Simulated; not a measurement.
**HSe+ (singlet): correlated methods under varied settings at distance Se1–H2 = 1.490 Å**

Aim: run HSe+ (singlet) at one geometry under a spread of methods and options, and see what each costs and gives.

Method: the settings change from run to run; program: unnamed code, Gaussian basis.

19 further runs of the same task are left out: 1 for a mislabelled method, 14 that didn't finish, 4 set aside as unsound or not needed.

**1. The geometry**

The geometry derives from a PBE0/def2-TZVP stationary point (not a proven minimum). One bond is set to the value named and the two fragments are kept rigid. No spin-orbit coupling is included. The filled d shell of Se may be among the frozen orbitals whatever the setting's name suggests; the logs give the count.

2 atoms, charge 1, spin multiplicity 1.

Atoms are counted from 1 here; the program's logs count them from 0.

Bond lengths: Se1–H2 1.490 Å.

Geometry (Å):

| atom | x (Å) | y (Å) | z (Å) |
| --- | --- | --- | --- |
| Se1 | 0.00000 | 0.00000 | 0.00000 |
| H2 | 0.00000 | 0.00000 | 1.49000 |

**2. CASSCF(2,2)/6-31G**

Input file in.yaml:

```yaml
crystal:
  periodic: [false, false, false]
  atoms:
    - {symbol: Se, position_ang: [0.000000, 0.000000, 0.000000]}
    - {symbol: H, position_ang: [0.000000, 0.000000, 1.490000]}
basis:
  gaussian: {orbitals: 6-31G, fitting: {mean_field: def2-universal-jkfit}}
total_charge: 1
correlation: {active_space: {window: {electrons: 2, orbitals: 2}}}
accuracy: high
output: {forces: true}
```

Launch:

```sh
> dft run in.yaml --threads 1 --pin off --events-out ev --progress --plain --max-ram 2393MiB
```

Standard output:

```text
Functional definition: HF
  name "HF"
  cite "Fock, Z. Phys. 61, 126 (1930) doi:10.1007/BF01340294"
  parent pbe
  exchange = exact_x
  correlation = 0
284 factors; integrals over basis functions are off by at most 7.3e-2 eV
mean field evaluation 1: about -65297.4943 eV, gradient 8.9e0 eV
mean field evaluation 2: about -65297.6344 eV, gradient 3.3e0 eV
mean field evaluation 4: about -65297.6426 eV, gradient 5.9e-2 eV
mean field evaluation 8: about -65297.6418 eV, gradient 3.6e-1 eV
mean field -65297.64257637 eV, -2399.6441043500 hartree, gradient 1.9e-8 eV, S^2 0.000000; 2 other end points of the search recorded, 0 dependent functions left out
reference -65297.64257637 eV, -2399.6441043500 hartree; 17, 17 occupied and 14, 14 virtual orbitals, 284 factors
state -65298.34601841 eV, -2399.6699553679 hartree
the calculation of the forces begins
Total energy: -65298.34601841 eV, -2399.6699553679 hartree
Atom 0 at     0.000000     0.000000     0.000000 Å, force    -0.000000     0.000000     0.211983 eV/Å
Atom 1 at     0.000000     0.000000     1.490000 Å, force     0.000000    -0.000000    -0.211983 eV/Å
Dipole moment:    -0.000000     0.000000     0.314249 e Å
```

Run time: 0.27 s. Hardware: 1 thread of Arm Neoverse V1, shared host.

From the report: 4 determinants; active occupations 1.00, 1.00.

**3. MP2 on UHF/pcseg-2**

Input file in.yaml:

```yaml
crystal:
  periodic: [false, false, false]
  atoms:
    - {symbol: Se, position_ang: [0.000000, 0.000000, 0.000000]}
    - {symbol: H, position_ang: [0.000000, 0.000000, 1.490000]}
basis:
  gaussian: {orbitals: pcseg-2}
total_charge: 1
magnetization: {spin_polarized: true, initial_magnetization: 0}
correlation: {method: mp2, electrons: outside_noble_gas}
output: {forces: true}
```

Same command.

Standard output (excerpt; [...] marks lines left out):

```text
Functional definition: HF
  name "HF"
  cite "Fock, Z. Phys. 61, 126 (1930) doi:10.1007/BF01340294"
  parent pbe
[...]
371 factors; integrals over basis functions are off by at most 9.2e-4 eV
[...]
mean field -65309.77329679 eV, -2400.0899001029 hartree, gradient 5.6e-6 eV, S^2 1.025087; 8 other end points of the search recorded, 0 dependent functions left out
14 core orbitals not correlated: weight in the atoms' cores, before any rotation towards them, 1.000 or more for the frozen orbitals, at most 0.000 for the correlated occupied ones
reference -65309.77329679 eV, -2400.0899001029 hartree; 3, 3 occupied and 40, 40 virtual orbitals, 371 factors
second order -2.65712774 eV of doubles, -0.00000000 eV of singles
[...]
Total energy: -65312.43042453 eV, -2400.1875477461 hartree
Atom 0 at     0.000000     0.000000     0.000000 Å, force     0.000000    -0.000000     0.221471 eV/Å
Atom 1 at     0.000000     0.000000     1.490000 Å, force    -0.000000     0.000000    -0.221471 eV/Å
Dipole moment:     0.000000     0.000000     0.228508 e Å
```

Wall time 1.9 s (1 thread of Arm Neoverse V1, shared host).

From the report: ⟨S²⟩ of the determinant 1.025 (pure singlet: 0.00). The determinant is far from a pure spin state, so its energy mixes those of several spin states (harmless only where they are near-degenerate, as at dissociation).

**4. MRCISD+Q(2,3)/def2-SVP**

Input file in.yaml:

```yaml
crystal:
  periodic: [false, false, false]
  atoms:
    - {symbol: Se, position_ang: [0.000000, 0.000000, 0.000000]}
    - {symbol: H, position_ang: [0.000000, 0.000000, 1.490000]}
basis:
  gaussian: {orbitals: def2-SVP}
total_charge: 1
correlation: {method: fic_mrcisd_q, electrons: outside_noble_gas, active_space: {window: {electrons: 2, orbitals: 3}, states: [{multiplicity: 1, weights: [0.5, 1, 1, 1]}], root: 1}}
```

Same command.

Standard output (excerpt; [...] marks lines left out):

```text
Functional definition: HF
  name "HF"
  cite "Fock, Z. Phys. 61, 126 (1930) doi:10.1007/BF01340294"
  parent pbe
[...]
556 factors; integrals over basis functions are off by at most 1.3e-7 eV
[...]
mean field -65299.46334889 eV, -2399.7110165059 hartree, gradient 4.7e-6 eV, S^2 0.000000; 2 other end points of the search recorded, 0 dependent functions left out; unrestricted orbitals would lower it
reference -65299.46334889 eV, -2399.7110165059 hartree; 17, 17 occupied and 20, 20 virtual orbitals, 556 factors
state -65300.12397549 eV, -2399.7352940856 hartree
state -65300.12386601 eV, -2399.7352900622 hartree
state -65298.75186529 eV, -2399.6848699659 hartree
state -65292.04963567 eV, -2399.4385675700 hartree
contracted CI cycle   1: correlation 0.00000000 eV, 0.0000000000 hartree, residual 1.27e1 eV
[...]
contracted CI cycle  18: correlation -3.40583681 eV, -0.1251621941 hartree, residual 9.53e-4 eV
contracted CI cycle  19: correlation -3.40583692 eV, -0.1251621984 hartree, residual 2.43e-3 eV
contracted CI cycle  20: correlation -3.40583672 eV, -0.1251621908 hartree, residual 1.30e-3 eV
contracted CI cycle  21: correlation -3.40583675 eV, -0.1251621919 hartree, residual 3.49e-4 eV
contracted CI cycle  22: correlation -3.40583675 eV, -0.1251621921 hartree, residual 1.56e-4 eV
contracted CI cycle  23: correlation -3.40583675 eV, -0.1251621921 hartree, residual 1.09e-4 eV
contracted CI cycle  24: correlation -3.40583675 eV, -0.1251621922 hartree, residual 3.61e-4 eV
contracted CI cycle  25: correlation -3.40583675 eV, -0.1251621921 hartree, residual 1.24e-4 eV
contracted CI cycle  26: correlation -3.40583675 eV, -0.1251621921 hartree, residual 3.46e-5 eV
state -65292.04963567 eV, -2399.4385675700 hartree; corrected -65295.81942207 eV, -2399.5771046651 hartree
Total energy: -65303.18669145 eV, -2399.8478468211 hartree
```

It took 1.3 s on 1 thread of Arm Neoverse V1, shared host.


**5. BCCD on RHF/STO-3G**

Input file in.yaml:

```yaml
crystal:
  periodic: [false, false, false]
  atoms:
    - {symbol: Se, position_ang: [0.000000, 0.000000, 0.000000]}
    - {symbol: H, position_ang: [0.000000, 0.000000, 1.490000]}
basis:
  gaussian: {orbitals: STO-3G}
total_charge: 1
magnetization: {spin_polarized: false}
correlation: {method: bccd, electrons: valence, diis_vectors: 2}
scf: {lower_state_search: off}
```

Same command.

Standard output (excerpt; [...] marks lines left out):

```text
Functional definition: HF
  name "HF"
  cite "Fock, Z. Phys. 61, 126 (1930) doi:10.1007/BF01340294"
  parent pbe
[...]
184 factors; integrals over basis functions are off by at most 2.3e-5 eV
[...]
mean field -64593.41685977 eV, -2373.7642866059 hartree, gradient 8.8e-7 eV, S^2 0.000000; 0 other end points of the search recorded, 0 dependent functions left out
9 core orbitals not correlated: weight in the atoms' cores, before any rotation towards them, 1.000 or more for the frozen orbitals, at most 0.000 for the correlated occupied ones
reference -64593.41685977 eV, -2373.7642866059 hartree; 8, 8 occupied and 2, 2 virtual orbitals, 184 factors
second order -0.59863960 eV of doubles, -0.00000000 eV of singles
cycle   1  -0.81362766 eV  change   -2.1e-1 eV  update   5.3e-2
[...]
cycle  18  -1.32373652 eV  change   -1.6e-6 eV  update   2.3e-7
WARN: these amplitudes may be one of several solutions (largest doubles amplitude 1.00, level shift 0.00 eV)
Total energy: -64594.74059628 eV, -2373.8129330256 hartree
Checks for a lower state left out: stability, starts, cluster_reference, orbital_swaps, neighbouring_geometries, increment
```

Run time: 0.15 s. Hardware: 1 thread of Arm Neoverse V1, shared host.

From the report: correlation -1.3237 eV; largest double amplitude 1.00. The report flags that the cluster equations may have other roots.

**6. MRCISD+Q(relaxed)(6,5)/aug-cc-pVDZ**

Input file in.yaml:

```yaml
crystal:
  periodic: [false, false, false]
  atoms:
    - {symbol: Se, position_ang: [0.000000, 0.000000, 0.000000]}
    - {symbol: H, position_ang: [0.000000, 0.000000, 1.490000]}
basis:
  gaussian: {orbitals: aug-cc-pVDZ, fitting: {mean_field: def2-universal-jkfit}}
total_charge: 1
correlation: {method: fic_mrcisd_q_relaxed, electrons: outside_noble_gas, active_space: {window: {electrons: 6, orbitals: 5}}}
```

Same command.

Standard output (excerpt; [...] marks lines left out):

```text
Functional definition: HF
  name "HF"
  cite "Fock, Z. Phys. 61, 126 (1930) doi:10.1007/BF01340294"
  parent pbe
[...]
284 factors; integrals over basis functions are off by at most 3.7e-1 eV
[...]
mean field -65306.77233725 eV, -2399.9796168737 hartree, gradient 4.7e-7 eV, S^2 0.000000; 2 other end points of the search recorded, 0 dependent functions left out; unrestricted orbitals would lower it
reference -65306.77233725 eV, -2399.9796168737 hartree; 17, 17 occupied and 28, 28 virtual orbitals, 284 factors
state -65307.95485728 eV, -2400.0230736832 hartree
contracted CI cycle   1: correlation 0.00000000 eV, 0.0000000000 hartree, residual 1.15e1 eV
contracted CI cycle   2: correlation -2.33957983 eV, -0.0859779728 hartree, residual 2.20e0 eV
contracted CI cycle   3: correlation -2.42170490 eV, -0.0889960137 hartree, residual 4.87e-1 eV
[...]
contracted CI cycle   8: correlation -2.42598857 eV, -0.0891534355 hartree, residual 6.76e-4 eV
contracted CI cycle   1: correlation 0.00000000 eV, 0.0000000000 hartree, residual 1.15e1 eV
contracted CI cycle   2: correlation -2.33957983 eV, -0.0859779728 hartree, residual 2.20e0 eV
contracted CI cycle   3: correlation -2.42146152 eV, -0.0889870695 hartree, residual 4.96e-1 eV
contracted CI cycle   4: correlation -2.42555301 eV, -0.0891374288 hartree, residual 1.47e-1 eV
contracted CI cycle   5: correlation -2.42596435 eV, -0.0891525456 hartree, residual 3.68e-2 eV
contracted CI cycle   6: correlation -2.42598684 eV, -0.0891533718 hartree, residual 9.95e-3 eV
contracted CI cycle   7: correlation -2.42598844 eV, -0.0891534306 hartree, residual 2.71e-3 eV
contracted CI cycle   8: correlation -2.42598856 eV, -0.0891534352 hartree, residual 8.88e-4 eV
state -65307.95485728 eV, -2400.0230736832 hartree; corrected -65310.50374077 eV, -2400.1167434240 hartree
Total energy: -65310.50374077 eV, -2400.1167434240 hartree
```

Run time: 1.1 s. Hardware: 1 thread of Arm Neoverse V1, shared host.

From the report: 24 determinants; active occupations 2.00, 1.97, 1.00, 1.00, 0.03.

(Continued in part 2 of 2.)
